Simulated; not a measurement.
# CH₈BGeN: a spread of methods and bases

How do the results and run time of CH₈BGeN respond when the settings are drawn wide?

Computed with an electronic-structure code, Gaussian basis. Level: the settings change from run to run.

**1. The relaxed structure**

The geometry comes from an earlier relaxation with PBE0-D4 in a triple-zeta def2 set; it is a stationary point, not always the lowest conformer.

SMILES `B[N](C)[GeH3]`, 12 atoms, charge 0, spin multiplicity 1.

Atoms are counted from 1 here; the program's logs count them from 0.

Bond lengths: B1–N2 1.389 Å, B1–H5 1.199 Å, B1–H6 1.201 Å, N2–C3 1.453 Å, N2–Ge4 1.861 Å, C3–H7 1.091 Å, C3–H8 1.095 Å, C3–H9 1.095 Å, Ge4–H10 1.540 Å, Ge4–H11 1.529 Å, Ge4–H12 1.540 Å. Angles: N2–B1–H5 119.5°, N2–B1–H6 119.2°, H5–B1–H6 121.3°, B1–N2–C3 122.7°, B1–N2–Ge4 122.0°, C3–N2–Ge4 115.4°, N2–C3–H7 109.7°, N2–C3–H8 111.4°, N2–C3–H9 111.4°, H7–C3–H8 108.3°, H7–C3–H9 108.3°, H8–C3–H9 107.6°, N2–Ge4–H10 108.0°, N2–Ge4–H11 108.3°, N2–Ge4–H12 108.0°, H10–Ge4–H11 111.8°, H10–Ge4–H12 108.9°, H11–Ge4–H12 111.8°.

**2. CAM-B3LYP/def2-SVP**

This run has D3(BJ) with three-body dispersion.

The input, in.yaml:

```yaml
crystal:
  periodic: [false, false, false]
  atoms:
    - {symbol: B, position_ang: [0.760181, 1.057548, 1.030519]}
    - {symbol: N, position_ang: [0.039857, 0.171664, 0.238788]}
    - {symbol: C, position_ang: [-1.309935, -0.254698, 0.566860]}
    - {symbol: Ge, position_ang: [0.746271, -0.550954, -1.323937]}
    - {symbol: H, position_ang: [1.870598, 1.370869, 0.705522]}
    - {symbol: H, position_ang: [0.255230, 1.493496, 2.028957]}
    - {symbol: H, position_ang: [-1.630769, 0.220621, 1.494782]}
    - {symbol: H, position_ang: [-1.364152, -1.340716, 0.699525]}
    - {symbol: H, position_ang: [-2.017927, 0.018982, -0.222974]}
    - {symbol: H, position_ang: [0.744768, -2.084234, -1.183285]}
    - {symbol: H, position_ang: [2.160283, -0.000245, -1.509584]}
    - {symbol: H, position_ang: [-0.177305, -0.157431, -2.491372]}
basis:
  gaussian: {orbitals: def2-SVP}
hamiltonian: {xc: {name: CAM-B3LYP}, dispersion: d3bjatm}
```

The run is started by

```sh
> dft run in.yaml --threads 2 --pin off --events-out ev --progress --plain --max-ram 31744MiB --backend cpu
```

The log of the run:

```text
Functional definition: CAM-B3LYP
  name "CAM-B3LYP"
  cite "Yanai, Tew & Handy, Chem. Phys. Lett. 393, 51 (2004) doi:10.1016/j.cplett.2004.06.011"
  cite "Iikura, Tsuneda, Yanai & Hirao, J. Chem. Phys. 115, 3540 (2001) doi:10.1063/1.1383587"
  cite "Becke, Phys. Rev. A 38, 3098 (1988) doi:10.1103/PhysRevA.38.3098"
  cite "Lee, Yang & Parr, Phys. Rev. B 37, 785 (1988) doi:10.1103/PhysRevB.37.785"
  cite "Vosko, Wilk & Nusair, Can. J. Phys. 58, 1200 (1980) doi:10.1139/p80-159"
  parameter alpha = 0.19
  parameter beta = 0.46
  parameter omega = 0.33/bohr
  parameter ac = 0.81
  # Exact exchange under (alpha + beta erf(omega r))/r, Becke's under what is left of 1/r.
  exchange = (1 - alpha - beta)*b88_x + beta*b88_x_sr(omega) + alpha*exact_x + beta*exact_x_lr(omega)
  correlation = (1 - ac)*vwn5_c + ac*lyp_c
1326 factors; their error is unknown
347 factors; integrals over basis functions are off by at most 1.4e-5 eV
mean field evaluation 1: about -59840.0907 eV, gradient 4.5e1 eV
mean field evaluation 2: about -59837.8347 eV, gradient 5.6e1 eV
mean field evaluation 4: about -59844.2228 eV, gradient 2.1e0 eV
mean field evaluation 8: about -59844.3142 eV, gradient 3.2e-2 eV
mean field -59844.31422477 eV, -2199.2379838271 hartree, gradient 7.3e-5 eV, S^2 0.000000; 0 other end points of the search recorded, 0 dependent functions left out
reference -59844.31435899 eV, -2199.2379887598 hartree; 29, 29 occupied and 85, 85 virtual orbitals, 1326 factors
Total energy: -59844.50630314 eV, -2199.2450425771 hartree
```

Run time: 2.1 s. Hardware: 2 threads of AMD EPYC 7R13, shared host; peak memory 0.28 GiB.

**3. wB97/aug-cc-pVDZ**

in.yaml, as its differences from that of step 2:

```diff
@@ -16,3 +16,4 @@
 basis:
-  gaussian: {orbitals: def2-SVP}
-hamiltonian: {xc: {name: CAM-B3LYP}, dispersion: d3bjatm}
+  gaussian: {orbitals: aug-cc-pVDZ}
+hamiltonian: {xc: {name: wB97}}
+output: {forces: true}
```

Launched as before.

The log of the run, shortened:

```text
Functional definition: wB97
  name "wB97"
  cite "Chai & Head-Gordon, J. Chem. Phys. 128, 084106 (2008) doi:10.1063/1.2834918"
  cite "Becke, J. Chem. Phys. 107, 8554 (1997) doi:10.1063/1.475007"
[...]
  # The coefficients of nought are those of the uniform gas.
[...]
      + integral(e_c_pw_opposite_spin*poly(b97_u_opposite, 1, cos1, cos2, cos3, cos4))
1630 factors; their error is unknown
890 factors; integrals over basis functions are off by at most 5.5e-6 eV
[...]
mean field -59855.38637424 eV, -2199.6448778153 hartree, gradient 3.7e-5 eV, S^2 0.000000; 0 other end points of the search recorded, 0 dependent functions left out
[...]
reference -59855.38634988 eV, -2199.6448769202 hartree; 29, 29 occupied and 148, 148 virtual orbitals, 1630 factors
Total energy: -59855.38634988 eV, -2199.6448769202 hartree
[...]
Atom 2 at    -1.309935    -0.254698     0.566860 Å, force    -0.038060    -0.009912     0.012303 eV/Å
Atom 3 at     0.746271    -0.550954    -1.323937 Å, force     0.072510    -0.139618    -0.257293 eV/Å
Atom 4 at     1.870598     1.370869     0.705522 Å, force     0.213965     0.066130    -0.055499 eV/Å
Atom 5 at     0.255230     1.493496     2.028957 Å, force    -0.094243     0.081029     0.184343 eV/Å
Atom 6 at    -1.630769     0.220621     1.494782 Å, force    -0.100308     0.106291     0.227603 eV/Å
Atom 7 at    -1.364152    -1.340716     0.699525 Å, force    -0.004182    -0.259105     0.038603 eV/Å
Atom 8 at    -2.017927     0.018982    -0.222974 Å, force    -0.165127     0.075658    -0.188810 eV/Å
Atom 9 at     0.744768    -2.084234    -1.183285 Å, force    -0.001825     0.054310     0.002676 eV/Å
Atom 10 at     2.160283    -0.000245    -1.509584 Å, force    -0.043352    -0.014091     0.009609 eV/Å
Atom 11 at    -0.177305    -0.157431    -2.491372 Å, force     0.028493    -0.009125     0.045486 eV/Å
Dipole moment:    -0.178799    -0.218421    -0.194645 e Å
```

It took 10 s on 2 threads of AMD EPYC 7R13, shared host; peak memory 0.5 GiB.

Largest force 0.302 eV/Å, dipole 1.65 D.

**4. PBE-QIDH/def2-mTZVPP**

Set apart from the defaults: charge +1, multiplicity 2, finite nuclei, high accuracy.

in.yaml, as its differences from that of step 3:

```diff
@@ -16,4 +16,6 @@
 basis:
-  gaussian: {orbitals: aug-cc-pVDZ}
-hamiltonian: {xc: {name: wB97}}
-output: {forces: true}
+  gaussian: {orbitals: def2-mTZVPP, nuclear_model: gaussian}
+total_charge: 1
+magnetization: {spin_polarized: true, initial_magnetization: 1}
+hamiltonian: {xc: {name: PBE-QIDH}}
+accuracy: high
```

The command is unchanged.

The log of the run, shortened:

```text
Functional definition: PBE-QIDH
  name "PBE-QIDH"
  cite "Brémond, Sancho-García, Pérez-Jiménez & Adamo, J. Chem. Phys. 141, 031101 (2014) doi:10.1063/1.4890314"
  cite "Perdew, Burke & Ernzerhof, Phys. Rev. Lett. 77, 3865 (1996) doi:10.1103/PhysRevLett.77.3865"
[...]
3015 factors; integrals over basis functions are off by at most 6.8e-9 eV
[...]
mean field -59815.54429709 eV, -2198.1807084858 hartree, gradient 2.2e-8 eV, S^2 0.759115; 2 other end points of the search recorded, 0 dependent functions left out
12 core orbitals not correlated: weight in the atoms' cores, before any rotation towards them, 1.000 or more for the frozen orbitals, at most 0.000 for the correlated occupied ones
reference -59815.54429840 eV, -2198.1807085340 hartree; 17, 16 occupied and 109, 110 virtual orbitals, 3015 factors
second order -18.70819616 eV of doubles, -0.00000000 eV of singles
Total energy: -59821.78036378 eV, -2198.4098797100 hartree
```

Wall time 25 s (2 threads of AMD EPYC 7R13, shared host); peak memory 1 GiB.

⟨S²⟩ 0.759.

**5. B97M-V/def2-TZVPP**

Options: a grid of angular degree 11, finite nuclei, a point charge of -1.00 e beside it.

in.yaml, as its differences from that of step 4:

```diff
@@ -16,6 +16,4 @@
 basis:
-  gaussian: {orbitals: def2-mTZVPP, nuclear_model: gaussian}
-total_charge: 1
-magnetization: {spin_polarized: true, initial_magnetization: 1}
-hamiltonian: {xc: {name: PBE-QIDH}}
-accuracy: high
+  gaussian: {orbitals: def2-TZVPP, final_grid: {core_spheres: 5, valence_spheres: 4, degree: 11}, nuclear_model: gaussian, point_charges: [{charge: -1.00, position_ang: [4.855, -0.740, -0.014]}]}
+hamiltonian: {xc: {name: B97M-V}}
+output: {forces: true}
```

The command is unchanged.

The log of the run, shortened:

```text
Functional definition: B97M-V
  name "B97M-V"
  cite "Mardirossian & Head-Gordon, J. Chem. Phys. 142, 074111 (2015) doi:10.1063/1.4907719"
  cite "Becke, J. Chem. Phys. 107, 8554 (1997) doi:10.1063/1.475007"
  cite "Vydrov & Van Voorhis, J. Chem. Phys. 133, 244103 (2010) doi:10.1063/1.3521275"
  # Of w^i u^j: cxij and so on, Table III.
[...]
  gx(w, u) = cx00 + cx01*u + cx02*u^2 + (cx10 + cx11*u)*w
  gss(w, u) = css00 + css02*u^2 + css10*w + (css32*w^3 + css42*w^4)*u^2
  gos(w, u) = cos00 + cos01*u + cos03*u^3 + cos10*w + cos32*w^3*u^2
[...]
      + integral(e_c_pw_mod_opposite_spin*gos(b97_w_opposite, b97_u_opposite)) + vv10(b, c)
1334 factors; their error is unknown
[...]
mean field -59843.29236386 eV, -2199.2004311315 hartree, gradient 1.5e-5 eV, S^2 0.000000; 0 other end points of the search recorded, 0 dependent functions left out
[...]
Atom 2 at    -1.309935    -0.254698     0.566860 Å, force     0.155978     0.073737     0.077237 eV/Å
Atom 3 at     0.746271    -0.550954    -1.323937 Å, force     0.779680    -0.055818     0.013870 eV/Å
Atom 4 at     1.870598     1.370869     0.705522 Å, force    -0.311846    -0.063334     0.041257 eV/Å
Atom 5 at     0.255230     1.493496     2.028957 Å, force    -0.067111    -0.024792    -0.020533 eV/Å
Atom 6 at    -1.630769     0.220621     1.494782 Å, force    -0.081690    -0.188867    -0.207517 eV/Å
Atom 7 at    -1.364152    -1.340716     0.699525 Å, force    -0.018809     0.207823     0.011854 eV/Å
Atom 8 at    -2.017927     0.018982    -0.222974 Å, force     0.085046    -0.047063     0.165831 eV/Å
Atom 9 at     0.744768    -2.084234    -1.183285 Å, force    -0.146921     0.057777    -0.053670 eV/Å
Atom 10 at     2.160283    -0.000245    -1.509584 Å, force    -0.205873    -0.067883     0.079075 eV/Å
Atom 11 at    -0.177305    -0.157431    -2.491372 Å, force    -0.163035    -0.023319    -0.033724 eV/Å
Dipole moment:     0.205204    -0.242212    -0.179246 e Å
```

Run time: 10 s. Hardware: 2 threads of AMD EPYC 7R13, shared host; peak memory 0.72 GiB.

Largest force 0.782 eV/Å, dipole 1.75 D.

**6. PBEsol/def2-SVPD**

Set apart from the defaults: charge -1, multiplicity 2, coordinates scaled by 0.92.

The input, in.yaml:

```yaml
crystal:
  periodic: [false, false, false]
  atoms:
    - {symbol: B, position_ang: [0.699367, 0.972944, 0.948078]}
    - {symbol: N, position_ang: [0.036669, 0.157931, 0.219685]}
    - {symbol: C, position_ang: [-1.205141, -0.234322, 0.521511]}
    - {symbol: Ge, position_ang: [0.686569, -0.506877, -1.218022]}
    - {symbol: H, position_ang: [1.720950, 1.261200, 0.649080]}
    - {symbol: H, position_ang: [0.234811, 1.374016, 1.866640]}
    - {symbol: H, position_ang: [-1.500307, 0.202971, 1.375200]}
    - {symbol: H, position_ang: [-1.255020, -1.233459, 0.643563]}
    - {symbol: H, position_ang: [-1.856493, 0.017463, -0.205136]}
    - {symbol: H, position_ang: [0.685187, -1.917495, -1.088622]}
    - {symbol: H, position_ang: [1.987460, -0.000226, -1.388817]}
    - {symbol: H, position_ang: [-0.163121, -0.144837, -2.292063]}
basis:
  gaussian: {orbitals: def2-SVPD}
total_charge: -1
magnetization: {spin_polarized: true, initial_magnetization: 1}
hamiltonian: {xc: {name: PBEsol}}
```

Launched as before.

The log of the run:

```text
Functional definition: PBEsol
  name "PBEsol"
  cite "Perdew et al., Phys. Rev. Lett. 100, 136406 (2008) doi:10.1103/PhysRevLett.100.136406"
  cite "Perdew, Burke & Ernzerhof, Phys. Rev. Lett. 77, 3865 (1996) doi:10.1103/PhysRevLett.77.3865"
  parent pbesol
  exchange = pbesol_x
  correlation = pbesol_c
1424 factors; their error is unknown
mean field evaluation 1: about -59760.9645 eV, gradient 4.3e1 eV
mean field evaluation 2: about -59709.8174 eV, gradient 1.0e2 eV
mean field evaluation 4: about -59768.9525 eV, gradient 1.7e1 eV
mean field evaluation 8: about -59770.4490 eV, gradient 3.9e-1 eV
mean field evaluation 16: about -59770.4079 eV, gradient 2.2e-3 eV
mean field evaluation 32: about -59769.6165 eV, gradient 2.0e0 eV
mean field -59770.40790413 eV, -2196.5219766393 hartree, gradient 7.5e-6 eV, S^2 0.750204; 10 other end points of the search recorded, 0 dependent functions left out
reference -59770.40795120 eV, -2196.5219783688 hartree; 30, 29 occupied and 132, 133 virtual orbitals, 1424 factors
Total energy: -59770.40795120 eV, -2196.5219783688 hartree
```

Run time: 17 s. Hardware: 2 threads of AMD EPYC 7R13, shared host; peak memory 0.39 GiB.

⟨S²⟩ 0.750.

[end of part 1 of 2]
